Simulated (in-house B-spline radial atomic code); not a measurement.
# Es⁹⁰⁺: excited configurations

How much energy does it take to promote electrons of Es⁹⁰⁺ to other shells? Each configuration is solved by itself and compared with the reference.

The numbers are computed with in-house B-spline radial atomic code version 1 (Dirac-Hartree-Fock, average of configuration, Fermi nucleus, basis-set limit), except any that are marked as measured or tabulated.

## (1) The system

| Item | Value |
| --- | --- |
| element | einsteinium (Z = 99) |
| charge | +90 |
| electrons | 9 |
| configuration | [He] 2s2 2p5 |
| Hamiltonian | Dirac-Coulomb |
| nucleus | Fermi, rms radius 5.850 fm |

The outer shells:

[He] 2s2 2p5
```
[He] core
2s [↑↓]
2p [↑↓][↑↓][↑ ]
```

The boxes draw the filling by Hund's rule, which heavy ions in jj coupling don't follow; these runs average over all states of the configuration.

The run's settings:

```ini
Z = 99
electrons = 9.0
configuration = [He] 2s2 2p5
hamiltonian = dirac
method = hf
spin_polarised = False
nucleus = fermi
rms_radius = 5.850476623640732
mass_number = 252
atomic_mass = 252.082979173
speed_of_light = 137.035999084
```

This reference run was done before. Its total energy is -20466.960560 hartree, and its levels are (the highest eight at most):

```csv
orbital,occupation,energy (eV),<r> (bohr)
1s1/2,2,-150065.0,0.01218
2s1/2,2,-36712.2,0.04946
2p1/2,1.66667,-36019.8,0.03953
2p3/2,3.33333,-30239.7,0.05020
```

## (2) [He] 2s2 2p4 6f1

Changes to the settings of step 1:

```diff
@@ -2,3 +2,3 @@
 electrons = 9.0
-configuration = [He] 2s2 2p5
+configuration = [He] 2s2 2p4 6f1
 hamiltonian = dirac
```

The program writes no log. Results of the run, from its result record (rounded, main fields):

```text
{
  "status": "converged",
  "scf [iteration, energy, orbital gradient]": [
    [1, -19380.1404834, 11.8],
    [2, -19401.4594033, 0.154],
    [3, -19401.4642468, 0.0756],
    [4, -19401.4654162, 0.037],
    [5, -19401.4657883, 0.000725],
    [6, -19401.4657884, 2.25e-06],
    [7, -19401.4657884, 1.05e-08]
  ],
  "energy [hartree]": {"total": -19401.4657884, "kinetic": 26927.4223695, "nuclear": -47017.0632892, "coulomb": 840.920209303, "exact_exchange": -152.7450781},
  "breit [hartree]": {"gaunt": 31.4355, "retardation": -2.278656, "frequency_dependence": -0.7463656},
  "qed [hartree]": {"self_energy": 43.27106, "uehling": -12.48254, "wichmann_kroll": 0.7162175},
  "recoil [hartree]": 0.03261721,
  "total_with_corrections [hartree]": -19341.517956,
  "orbitals [hartree, bohr; first row names the columns]": [
    ["name", "occ", "eps", "<r>"],
    ["1s1/2", 2.0, -5538.4423, 0.012174],
    ["2s1/2", 2.0, -1363.5242, 0.049293],
    ["2p1/2", 1.3333, -1341.0097, 0.039353],
    ["2p3/2", 2.6667, -1126.8272, 0.049937],
    ["6f5/2", 0.42857, -116.89597, 0.51632],
    ["6f7/2", 0.57143, -116.15467, 0.52029]
  ],
  "sum_r [bohr^k]": {"-1": 475.1747, "1": 0.8271574, "2": 0.322373},
  "energy_minus_base [hartree]": 1065.49477,
  "energy_minus_base_with_corrections [hartree]": 1062.39091
}
```

Wall time 0.46 s (1 thread, shared host).

energy_minus_base is the energy less that of the reference run.

## (3) Configuration [He] 2s1 2p5 6p1

Changes to the settings of step 2:

```diff
@@ -2,3 +2,3 @@
 electrons = 9.0
-configuration = [He] 2s2 2p4 6f1
+configuration = [He] 2s1 2p5 6p1
 hamiltonian = dirac
```

From the record:

```text
{
  "status": "converged",
  "scf [iteration, energy, orbital gradient]": [
    [1, -19217.3797004, 17.8],
    [2, -19240.0678968, 0.355],
    [3, -19240.0746067, 0.174],
    [4, -19240.0762189, 0.0853],
    [5, -19240.0767286, 0.00165],
    [6, -19240.0767288, 3.61e-06],
    [7, -19240.0767288, 1.01e-08]
  ],
  "energy [hartree]": {"total": -19240.0767288, "kinetic": 26333.9421337, "nuclear": -46270.5177929, "coulomb": 841.88109611, "exact_exchange": -145.382165739},
  "breit [hartree]": {"gaunt": 32.11936, "retardation": -2.490059, "frequency_dependence": -0.9854078},
  "qed [hartree]": {"self_energy": 40.58156, "uehling": -11.63801, "wichmann_kroll": 0.6716561},
  "recoil [hartree]": 0.02989699,
  "total_with_corrections [hartree]": -19181.7877405,
  "orbitals [hartree, bohr; first row names the columns]": [
    ["name", "occ", "eps", "<r>"],
    ["1s1/2", 2.0, -5536.9654, 0.01218],
    ["2s1/2", 1.0, -1364.9001, 0.049284],
    ["2p1/2", 1.6667, -1339.5272, 0.039359],
    ["2p3/2", 3.3333, -1125.0144, 0.049978],
    ["6p1/2", 0.33333, -126.87051, 0.52527],
    ["6p3/2", 0.66667, -119.7948, 0.55715]
  ],
  "sum_r [bohr^k]": {"-1": 467.6147, "1": 0.8523547, "2": 0.3529382},
  "energy_minus_base [hartree]": 1226.88383,
  "energy_minus_base_with_corrections [hartree]": 1222.12113
}
```

It took 0.34 s on 1 thread, shared host.

## (4) [He] 2s1 2p5 6f1

Changes to the settings of step 3:

```diff
@@ -2,3 +2,3 @@
 electrons = 9.0
-configuration = [He] 2s1 2p5 6p1
+configuration = [He] 2s1 2p5 6f1
 hamiltonian = dirac
```

From the record:

```text
{
  "status": "converged",
  "scf [iteration, energy, orbital gradient]": [
    [1, -19211.6612267, 17.8],
    [2, -19234.386225, 0.355],
    [3, -19234.3932865, 0.174],
    [4, -19234.3949814, 0.0853],
    [5, -19234.3955164, 0.00171],
    [6, -19234.3955166, 3.18e-06],
    [7, -19234.3955166, 9.89e-09]
  ],
  "energy [hartree]": {"total": -19234.3955166, "kinetic": 26316.9332303, "nuclear": -46247.8043027, "coulomb": 841.725473323, "exact_exchange": -145.249917462},
  "breit [hartree]": {"gaunt": 32.02936, "retardation": -2.473695, "frequency_dependence": -0.9797686},
  "qed [hartree]": {"self_energy": 40.5639, "uehling": -11.63582, "wichmann_kroll": 0.6714924},
  "recoil [hartree]": 0.02995906,
  "total_with_corrections [hartree]": -19176.1900865,
  "orbitals [hartree, bohr; first row names the columns]": [
    ["name", "occ", "eps", "<r>"],
    ["1s1/2", 2.0, -5537.1185, 0.01218],
    ["2s1/2", 1.0, -1364.8479, 0.049281],
    ["2p1/2", 1.6667, -1339.5099, 0.039356],
    ["2p3/2", 3.3333, -1124.9539, 0.049975],
    ["6f5/2", 0.42857, -116.8951, 0.51633],
    ["6f7/2", 0.57143, -116.15486, 0.52029]
  ],
  "sum_r [bohr^k]": {"-1": 467.3853, "1": 0.8244085, "2": 0.3221235},
  "energy_minus_base [hartree]": 1232.56504,
  "energy_minus_base_with_corrections [hartree]": 1227.71878
}
```

It took 0.48 s on 1 thread, shared host.

## (5) [He] 2s1 2p5 6g1

Changes to the settings of step 4:

```diff
@@ -2,3 +2,3 @@
 electrons = 9.0
-configuration = [He] 2s1 2p5 6f1
+configuration = [He] 2s1 2p5 6g1
 hamiltonian = dirac
```

From the record:

```text
{
  "status": "converged",
  "scf [iteration, energy, orbital gradient]": [
    [1, -19211.0276402, 17.8],
    [2, -19233.7638557, 0.355],
    [3, -19233.7709056, 0.174],
    [4, -19233.7725978, 0.0853],
    [5, -19233.7731321, 0.00171],
    [6, -19233.7731323, 3.2e-06],
    [7, -19233.7731323, 8.71e-09]
  ],
  "energy [hartree]": {"total": -19233.7731323, "kinetic": 26315.1969529, "nuclear": -46245.2958494, "coulomb": 841.54969498, "exact_exchange": -145.223930721},
  "breit [hartree]": {"gaunt": 32.02425, "retardation": -2.472461, "frequency_dependence": -0.9801545},
  "qed [hartree]": {"self_energy": 40.56382, "uehling": -11.63585, "wichmann_kroll": 0.6714943},
  "recoil [hartree]": 0.02995735,
  "total_with_corrections [hartree]": -19175.5720732,
  "orbitals [hartree, bohr; first row names the columns]": [
    ["name", "occ", "eps", "<r>"],
    ["1s1/2", 2.0, -5537.1445, 0.01218],
    ["2s1/2", 1.0, -1364.864, 0.04928],
    ["2p1/2", 1.6667, -1339.5305, 0.039355],
    ["2p3/2", 3.3333, -1124.9682, 0.049973],
    ["6g7/2", 0.44444, -116.09011, 0.47672],
    ["6g9/2", 0.55556, -115.6574, 0.47923]
  ],
  "sum_r [bohr^k]": {"-1": 467.3599, "1": 0.7839239, "2": 0.2743313},
  "energy_minus_base [hartree]": 1233.18743,
  "energy_minus_base_with_corrections [hartree]": 1228.33679
}
```

Run time: 0.56 s. Hardware: 1 thread, shared host.

## (6) [He] 2s1 2p5 4p1

Changes to the settings of step 5:

```diff
@@ -2,3 +2,3 @@
 electrons = 9.0
-configuration = [He] 2s1 2p5 6g1
+configuration = [He] 2s1 2p5 4p1
 hamiltonian = dirac
```

From the record:

```text
{
  "status": "converged",
  "scf [iteration, energy, orbital gradient]": [
    [1, -19376.8176071, 17.8],
    [2, -19399.4079984, 0.356],
    [3, -19399.4164416, 0.174],
    [4, -19399.4184593, 0.0851],
    [5, -19399.4190925, 0.00186],
    [6, -19399.4190928, 2.28e-06],
    [7, -19399.4190928, 1.09e-08]
  ],
  "energy [hartree]": {"total": -19399.4190928, "kinetic": 26524.4873588, "nuclear": -46645.9690559, "coulomb": 867.905023977, "exact_exchange": -145.842419699},
  "breit [hartree]": {"gaunt": 32.365, "retardation": -2.533714, "frequency_dependence": -0.99875},
  "qed [hartree]": {"self_energy": 40.62555, "uehling": -11.64326, "wichmann_kroll": 0.6720497},
  "recoil [hartree]": 0.0300489,
  "total_with_corrections [hartree]": -19340.9021631,
  "orbitals [hartree, bohr; first row names the columns]": [
    ["name", "occ", "eps", "<r>"],
    ["1s1/2", 2.0, -5533.3594, 0.012181],
    ["2s1/2", 1.0, -1361.8517, 0.049295],
    ["2p1/2", 1.6667, -1336.3818, 0.039367],
    ["2p3/2", 3.3333, -1121.996, 0.049991],
    ["4p1/2", 0.33333, -298.00878, 0.21644],
    ["4p3/2", 0.66667, -273.24013, 0.23744]
  ],
  "sum_r [bohr^k]": {"-1": 471.4072, "1": 0.53634, "2": 0.07751682},
  "energy_minus_base [hartree]": 1067.54147,
  "energy_minus_base_with_corrections [hartree]": 1063.0067
}
```

Wall time 0.3 s (1 thread, shared host).

## (7) The excitation energies

| net move | configuration | energy above the reference (eV) | with Breit, QED, recoil (eV) | largest <r> (bohr) |
| --- | --- | --- | --- | --- |
| 2p → 6f | [He] 2s2 2p4 6f1 | 28993.6 | 28909.1 | 0.520 |
| 2s → 4p | [He] 2s1 2p5 4p1 | 29049.3 | 28925.9 | 0.237 |
| 2s → 6p | [He] 2s1 2p5 6p1 | 33385.2 | 33255.6 | 0.557 |
| 2s → 6f | [He] 2s1 2p5 6f1 | 33539.8 | 33407.9 | 0.520 |
| 2s → 6g | [He] 2s1 2p5 6g1 | 33556.7 | 33424.7 | 0.479 |

Quantum defects of the promoted electron, δ = n − ζ/√(−2ε) with ζ = 91 and ε its orbital energy in hartree:

| promotion | δ |
| --- | --- |
| 2p → 6f | 0.038 |
| 2s → 4p | 0.165 |
| 2s → 6p | 0.178 |
| 2s → 6f | 0.038 |
| 2s → 6g | 0.022 |

What this shows: The lowest of them is 2p → 6f at 28993.6 eV and the highest 2s → 6g at 33556.7 eV. 3 of them lie more than 2 % above the ionisation threshold that Koopmans' theorem gives (30239.7 eV), where such states can decay by emitting an electron. Of those tabulated, the defect is largest for 6p (0.18) and least for 6g (0.02); at this charge much of the defect is relativistic. Two partly filled shells share a symmetry and can mix in the average, which may lower the energy, for: 2s → 4p; 2s → 6p. These are averages over configurations, without correlation, not spectroscopic levels.
